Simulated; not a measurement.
# CHGaP (doublet): PBE, r2SCAN, PBE0, B3LYP, HSE06, B2PLYP, PBE-QIDH, RPA-PBE over vertical spin and charge gaps and displaced geometries, cc-pVDZ

Aim: run CHGaP (doublet) with these functionals over vertical spin and charge gaps and displaced geometries, and hold them against the top wave-function level at the same points.

The runs use an electronic-structure code, Gaussian basis; cc-pVDZ, all electrons in the functionals, frozen cores in the correlation of double hybrids and RPA.

The runs, in order: PBE, r2SCAN, PBE0, B3LYP, HSE06, B2PLYP, PBE-QIDH, RPA-PBE, at charge 0, doublet; charge 0, quartet; charge 1, singlet; charge 1, triplet; displaced geometry v1; displaced geometry v2 (not every functional at every point).

31 further runs of the same task are left out: 19 that didn't finish, 12 set aside as unsound or not needed. Runs told in other sessions of the task aren't counted.

## (1) The system

The geometry is a PBE0/def2-TZVP stationary point (not a proven minimum). No spin-orbit coupling is included. The filled d shell of Ga may be among the frozen orbitals whatever the setting's name suggests.

4 atoms, charge 0, spin multiplicity 2.

Atoms are counted from 1 here; the program's logs count them from 0.

Bond lengths: C1–Ga2 1.846 Å, C1–H4 1.081 Å, Ga2–P3 2.128 Å. Angles: Ga2–C1–H4 164.0°, C1–Ga2–P3 177.9°.

No dispersion term is added. B3LYP takes the VWN-RPA correlation. HSE06 is the plane-wave form.

The geometry shown and the zero of energy belong to the point charge 0, doublet. The yardstick, UCCSD(T), and other wave-function levels (R restricted, U unrestricted, valence and pair active spaces) come from earlier runs.

## (2) PBE, charge 0, doublet

in.yaml

```yaml
crystal:
  periodic: [false, false, false]
  atoms:
    - {symbol: C, position_ang: [0.000005, -0.095166, 1.192383]}
    - {symbol: Ga, position_ang: [-0.000032, -0.032570, -0.652744]}
    - {symbol: P, position_ang: [-0.000006, -0.039110, -2.780979]}
    - {symbol: H, position_ang: [0.000033, 0.166847, 2.241340]}
basis:
  gaussian: {orbitals: cc-pVDZ}
magnetization: {spin_polarized: true, initial_magnetization: 1}
hamiltonian: {xc: {name: PBE}}
output: {orbitals: {seedname: orbitals}}
```

The run is started by

```console
dft run in.yaml --threads 1 --pin off --events-out ev --progress --plain --max-ram 2393MiB
```

Output, cut to the lines that bear on the results:

```text
Functional definition: PBE
  name "PBE"
  cite "Perdew, Burke & Ernzerhof, Phys. Rev. Lett. 77, 3865 (1996) doi:10.1103/PhysRevLett.77.3865"
  parent pbe
[...]
693 factors; integrals over basis functions are off by at most 6.7e-4 eV
[...]
mean field -62700.81114934 eV, -2304.2123096020 hartree, gradient 2.5e-6 eV, S^2 1.518078; 8 other end points of the search recorded, 0 dependent functions left out
reference -62700.81118116 eV, -2304.2123107713 hartree; 27, 26 occupied and 37, 38 virtual orbitals, 693 factors
Total energy: -62700.81118116 eV, -2304.2123107713 hartree
```

Run time: 25 s. Hardware: 1 thread of Arm Neoverse V1, shared host.

From the report: ⟨S²⟩ of the determinant 1.518 (pure doublet: 0.75). The determinant of PBE (⟨S²⟩ 1.52) is far from a pure spin state, so its energy mixes those of several spin states; that is harmless only where they are near-degenerate.

## (3) PBE, charge 0, quartet

in.yaml, as its differences from that of step 2:

```diff
@@ -9,3 +9,3 @@
   gaussian: {orbitals: cc-pVDZ}
-magnetization: {spin_polarized: true, initial_magnetization: 1}
+magnetization: {spin_polarized: true, initial_magnetization: 3}
 hamiltonian: {xc: {name: PBE}}
```

The command is unchanged.

Output, cut to the lines that bear on the results:

```text
Functional definition: PBE
  name "PBE"
  cite "Perdew, Burke & Ernzerhof, Phys. Rev. Lett. 77, 3865 (1996) doi:10.1103/PhysRevLett.77.3865"
  parent pbe
[...]
693 factors; integrals over basis functions are off by at most 6.7e-4 eV
[...]
mean field -62700.67154720 eV, -2304.2071793178 hartree, gradient 1.8e-6 eV, S^2 3.779506; 7 other end points of the search recorded, 0 dependent functions left out
reference -62700.67157978 eV, -2304.2071805154 hartree; 28, 25 occupied and 36, 39 virtual orbitals, 693 factors
Total energy: -62700.67157978 eV, -2304.2071805154 hartree
```

Wall time 21 s (1 thread of Arm Neoverse V1, shared host).

From the report: ⟨S²⟩ of the determinant 3.780 (pure quartet: 3.75).

From charge 0, doublet: +139.6 meV.

## (4) PBE, displaced geometry v1

in.yaml

```yaml
crystal:
  periodic: [false, false, false]
  atoms:
    - {symbol: C, position_ang: [0.002342, -0.097011, 1.214604]}
    - {symbol: Ga, position_ang: [0.001472, -0.050557, -0.641676]}
    - {symbol: P, position_ang: [0.049462, 0.002213, -2.812524]}
    - {symbol: H, position_ang: [-0.053276, 0.145355, 2.239597]}
basis:
  gaussian: {orbitals: cc-pVDZ}
magnetization: {spin_polarized: true, initial_magnetization: 1}
hamiltonian: {xc: {name: PBE}}
output: {orbitals: {seedname: orbitals}}
```

Launched as before.

Output, cut to the lines that bear on the results:

```text
Functional definition: PBE
  name "PBE"
  cite "Perdew, Burke & Ernzerhof, Phys. Rev. Lett. 77, 3865 (1996) doi:10.1103/PhysRevLett.77.3865"
  parent pbe
[...]
693 factors; integrals over basis functions are off by at most 6.2e-4 eV
[...]
mean field -62700.78245601 eV, -2304.2112551416 hartree, gradient 9.4e-7 eV, S^2 1.541234; 18 other end points of the search recorded, 0 dependent functions left out
reference -62700.78248775 eV, -2304.2112563081 hartree; 27, 26 occupied and 37, 38 virtual orbitals, 693 factors
Total energy: -62700.78248775 eV, -2304.2112563081 hartree
```

Run time: 43 s. Hardware: 1 thread of Arm Neoverse V1, shared host.

From the report: ⟨S²⟩ of the determinant 1.541 (pure doublet: 0.75). The determinant of PBE (⟨S²⟩ 1.54) is far from a pure spin state, so its energy mixes those of several spin states; that is harmless only where they are near-degenerate.

From charge 0, doublet: +28.7 meV.

## (5) PBE, displaced geometry v2

in.yaml

```yaml
crystal:
  periodic: [false, false, false]
  atoms:
    - {symbol: C, position_ang: [0.064573, -0.071417, 1.183224]}
    - {symbol: Ga, position_ang: [-0.100338, -0.000448, -0.650309]}
    - {symbol: P, position_ang: [-0.023691, -0.039411, -2.786724]}
    - {symbol: H, position_ang: [0.059456, 0.111276, 2.253809]}
basis:
  gaussian: {orbitals: cc-pVDZ}
magnetization: {spin_polarized: true, initial_magnetization: 1}
hamiltonian: {xc: {name: PBE}}
output: {orbitals: {seedname: orbitals}}
```

Same command.

Output, cut to the lines that bear on the results:

```text
Functional definition: PBE
  name "PBE"
  cite "Perdew, Burke & Ernzerhof, Phys. Rev. Lett. 77, 3865 (1996) doi:10.1103/PhysRevLett.77.3865"
  parent pbe
[...]
693 factors; integrals over basis functions are off by at most 6.5e-4 eV
[...]
mean field -62700.81155691 eV, -2304.2123245798 hartree, gradient 5.6e-6 eV, S^2 1.519913; 15 other end points of the search recorded, 0 dependent functions left out
reference -62700.81158852 eV, -2304.2123257414 hartree; 27, 26 occupied and 37, 38 virtual orbitals, 693 factors
Total energy: -62700.81158852 eV, -2304.2123257414 hartree
```

It took 40 s on 1 thread of Arm Neoverse V1, shared host.

From the report: ⟨S²⟩ of the determinant 1.520 (pure doublet: 0.75). The determinant of PBE (⟨S²⟩ 1.52) is far from a pure spin state, so its energy mixes those of several spin states; that is harmless only where they are near-degenerate.

From charge 0, doublet: -0.4 meV.

## (6) r2SCAN, charge 0, doublet

in.yaml

```yaml
crystal:
  periodic: [false, false, false]
  atoms:
    - {symbol: C, position_ang: [0.000005, -0.095166, 1.192383]}
    - {symbol: Ga, position_ang: [-0.000032, -0.032570, -0.652744]}
    - {symbol: P, position_ang: [-0.000006, -0.039110, -2.780979]}
    - {symbol: H, position_ang: [0.000033, 0.166847, 2.241340]}
basis:
  gaussian: {orbitals: cc-pVDZ}
magnetization: {spin_polarized: true, initial_magnetization: 1}
hamiltonian: {xc: {name: r2SCAN}}
```

The command is unchanged.

Output, cut to the lines that bear on the results:

```text
Functional definition: r2SCAN
  name "r2SCAN"
  cite "Furness, Kaplan, Ning, Perdew & Sun, J. Phys. Chem. Lett. 11, 8208 (2020) doi:10.1021/acs.jpclett.0c02405"
  cite "Furness, Kaplan, Ning, Perdew & Sun, J. Phys. Chem. Lett. 11, 9248 (2020) doi:10.1021/acs.jpclett.0c03077"
  parent r2scan
[...]
693 factors; integrals over basis functions are off by at most 6.7e-4 eV
[...]
mean field -62712.85363805 eV, -2304.6548628995 hartree, gradient 4.6e-6 eV, S^2 1.651002; 9 other end points of the search recorded, 0 dependent functions left out
reference -62712.85364980 eV, -2304.6548633311 hartree; 27, 26 occupied and 37, 38 virtual orbitals, 693 factors
Total energy: -62712.85364980 eV, -2304.6548633311 hartree
```

It took 82 s on 1 thread of Arm Neoverse V1, shared host.

From the report: ⟨S²⟩ of the determinant 1.651 (pure doublet: 0.75). The determinant of r2SCAN (⟨S²⟩ 1.65) is far from a pure spin state, so its energy mixes those of several spin states; that is harmless only where they are near-degenerate.

## (7) r2SCAN, charge 0, quartet

in.yaml, as its differences from that of step 6:

```diff
@@ -9,3 +9,4 @@
   gaussian: {orbitals: cc-pVDZ}
-magnetization: {spin_polarized: true, initial_magnetization: 1}
+magnetization: {spin_polarized: true, initial_magnetization: 3}
 hamiltonian: {xc: {name: r2SCAN}}
+output: {forces: true}
```

Launched as before.

Output:

```text
Functional definition: r2SCAN
  name "r2SCAN"
  cite "Furness, Kaplan, Ning, Perdew & Sun, J. Phys. Chem. Lett. 11, 8208 (2020) doi:10.1021/acs.jpclett.0c02405"
  cite "Furness, Kaplan, Ning, Perdew & Sun, J. Phys. Chem. Lett. 11, 9248 (2020) doi:10.1021/acs.jpclett.0c03077"
  parent r2scan
  parameter k0 = 0.174
  parameter k1 = 0.065
  parameter a1 = 4.9479
  exchange = r2scan_x(k0 = k0, k1 = k1, a1 = a1)
  correlation = r2scan_c
693 factors; integrals over basis functions are off by at most 6.7e-4 eV
mean field evaluation 1: about -62704.0192 eV, gradient 3.5e1 eV
mean field evaluation 2: about -62616.0762 eV, gradient 8.6e1 eV
mean field evaluation 4: about -62708.7373 eV, gradient 2.0e1 eV
mean field evaluation 8: about -62712.7772 eV, gradient 1.9e-1 eV
mean field evaluation 16: about -62712.7764 eV, gradient 4.1e-4 eV
mean field evaluation 32: about -62710.4789 eV, gradient 8.8e0 eV
mean field evaluation 64: about -62712.7723 eV, gradient 2.6e-1 eV
mean field -62712.77638541 eV, -2304.6520239172 hartree, gradient 5.2e-9 eV, S^2 3.813862; 5 other end points of the search recorded, 0 dependent functions left out
the calculation of the forces begins
reference -62712.77639730 eV, -2304.6520243543 hartree; 28, 25 occupied and 36, 39 virtual orbitals, 693 factors
Total energy: -62712.77639730 eV, -2304.6520243543 hartree
Atom 0 at     0.000005    -0.095166     1.192383 Å, force    -0.000020    -0.141537    -0.406682 eV/Å
Atom 1 at    -0.000032    -0.032570    -0.652744 Å, force     0.000032     0.053960     0.702092 eV/Å
Atom 2 at    -0.000006    -0.039110    -2.780979 Å, force    -0.000013    -0.022344    -0.669903 eV/Å
Atom 3 at     0.000033     0.166847     2.241340 Å, force     0.000000     0.109920     0.374492 eV/Å
Dipole moment:    -0.000008     0.038239     0.435762 e Å
```

It took 77 s on 1 thread of Arm Neoverse V1, shared host.

From the report: ⟨S²⟩ of the determinant 3.814 (pure quartet: 3.75).

From charge 0, doublet: +77.3 meV.

## (8) r2SCAN, displaced geometry v1

in.yaml

```yaml
crystal:
  periodic: [false, false, false]
  atoms:
    - {symbol: C, position_ang: [0.002342, -0.097011, 1.214604]}
    - {symbol: Ga, position_ang: [0.001472, -0.050557, -0.641676]}
    - {symbol: P, position_ang: [0.049462, 0.002213, -2.812524]}
    - {symbol: H, position_ang: [-0.053276, 0.145355, 2.239597]}
basis:
  gaussian: {orbitals: cc-pVDZ}
magnetization: {spin_polarized: true, initial_magnetization: 1}
hamiltonian: {xc: {name: r2SCAN}}
```

Same command.

Output, cut to the lines that bear on the results:

```text
Functional definition: r2SCAN
  name "r2SCAN"
  cite "Furness, Kaplan, Ning, Perdew & Sun, J. Phys. Chem. Lett. 11, 8208 (2020) doi:10.1021/acs.jpclett.0c02405"
  cite "Furness, Kaplan, Ning, Perdew & Sun, J. Phys. Chem. Lett. 11, 9248 (2020) doi:10.1021/acs.jpclett.0c03077"
  parent r2scan
[...]
693 factors; integrals over basis functions are off by at most 6.2e-4 eV
[...]
mean field -62712.81623140 eV, -2304.6534882304 hartree, gradient 1.4e-6 eV, S^2 1.664324; 10 other end points of the search recorded, 0 dependent functions left out
reference -62712.81624313 eV, -2304.6534886613 hartree; 27, 26 occupied and 37, 38 virtual orbitals, 693 factors
Total energy: -62712.81624313 eV, -2304.6534886613 hartree
```

Run time: 1.9 min. Hardware: 1 thread of Arm Neoverse V1, shared host.

From the report: ⟨S²⟩ of the determinant 1.664 (pure doublet: 0.75). The determinant of r2SCAN (⟨S²⟩ 1.66) is far from a pure spin state, so its energy mixes those of several spin states; that is harmless only where they are near-degenerate.

From charge 0, doublet: +37.4 meV.

## (9) r2SCAN, displaced geometry v2

in.yaml

```yaml
crystal:
  periodic: [false, false, false]
  atoms:
    - {symbol: C, position_ang: [0.064573, -0.071417, 1.183224]}
    - {symbol: Ga, position_ang: [-0.100338, -0.000448, -0.650309]}
    - {symbol: P, position_ang: [-0.023691, -0.039411, -2.786724]}
    - {symbol: H, position_ang: [0.059456, 0.111276, 2.253809]}
basis:
  gaussian: {orbitals: cc-pVDZ}
magnetization: {spin_polarized: true, initial_magnetization: 1}
hamiltonian: {xc: {name: r2SCAN}}
```

Same command.

Output, cut to the lines that bear on the results:

```text
Functional definition: r2SCAN
  name "r2SCAN"
  cite "Furness, Kaplan, Ning, Perdew & Sun, J. Phys. Chem. Lett. 11, 8208 (2020) doi:10.1021/acs.jpclett.0c02405"
  cite "Furness, Kaplan, Ning, Perdew & Sun, J. Phys. Chem. Lett. 11, 9248 (2020) doi:10.1021/acs.jpclett.0c03077"
  parent r2scan
[...]
693 factors; integrals over basis functions are off by at most 6.5e-4 eV
[...]
mean field -62712.84796657 eV, -2304.6546544762 hartree, gradient 1.2e-6 eV, S^2 1.653564; 8 other end points of the search recorded, 0 dependent functions left out
reference -62712.84797832 eV, -2304.6546549081 hartree; 27, 26 occupied and 37, 38 virtual orbitals, 693 factors
Total energy: -62712.84797832 eV, -2304.6546549081 hartree
```

Wall time 90 s (1 thread of Arm Neoverse V1, shared host).

From the report: ⟨S²⟩ of the determinant 1.654 (pure doublet: 0.75). The determinant of r2SCAN (⟨S²⟩ 1.65) is far from a pure spin state, so its energy mixes those of several spin states; that is harmless only where they are near-degenerate.

From charge 0, doublet: +5.7 meV.

## (10) PBE0, charge 0, doublet

in.yaml

```yaml
crystal:
  periodic: [false, false, false]
  atoms:
    - {symbol: C, position_ang: [0.000005, -0.095166, 1.192383]}
    - {symbol: Ga, position_ang: [-0.000032, -0.032570, -0.652744]}
    - {symbol: P, position_ang: [-0.000006, -0.039110, -2.780979]}
    - {symbol: H, position_ang: [0.000033, 0.166847, 2.241340]}
basis:
  gaussian: {orbitals: cc-pVDZ}
magnetization: {spin_polarized: true, initial_magnetization: 1}
hamiltonian: {xc: {name: PBE0}}
output: {orbitals: {seedname: orbitals}}
```

Same command.

Output, cut to the lines that bear on the results:

```text
Functional definition: PBE0
  name "PBE0"
  cite "Adamo & Barone, J. Chem. Phys. 110, 6158 (1999) doi:10.1063/1.478522"
  cite "Perdew, Burke & Ernzerhof, Phys. Rev. Lett. 77, 3865 (1996) doi:10.1103/PhysRevLett.77.3865"
  parent pbe
[...]
693 factors; integrals over basis functions are off by at most 6.7e-4 eV
[...]
mean field -62702.69654413 eV, -2304.2815965824 hartree, gradient 3.6e-6 eV, S^2 1.673900; 9 other end points of the search recorded, 0 dependent functions left out
reference -62702.69656864 eV, -2304.2815974833 hartree; 27, 26 occupied and 37, 38 virtual orbitals, 693 factors
Total energy: -62702.69656864 eV, -2304.2815974833 hartree
```

Run time: 31 s. Hardware: 1 thread of Arm Neoverse V1, shared host.

From the report: ⟨S²⟩ of the determinant 1.674 (pure doublet: 0.75). The determinant of PBE0 (⟨S²⟩ 1.67) is far from a pure spin state, so its energy mixes those of several spin states; that is harmless only where they are near-degenerate.

(Continued in part 2 of 3.)
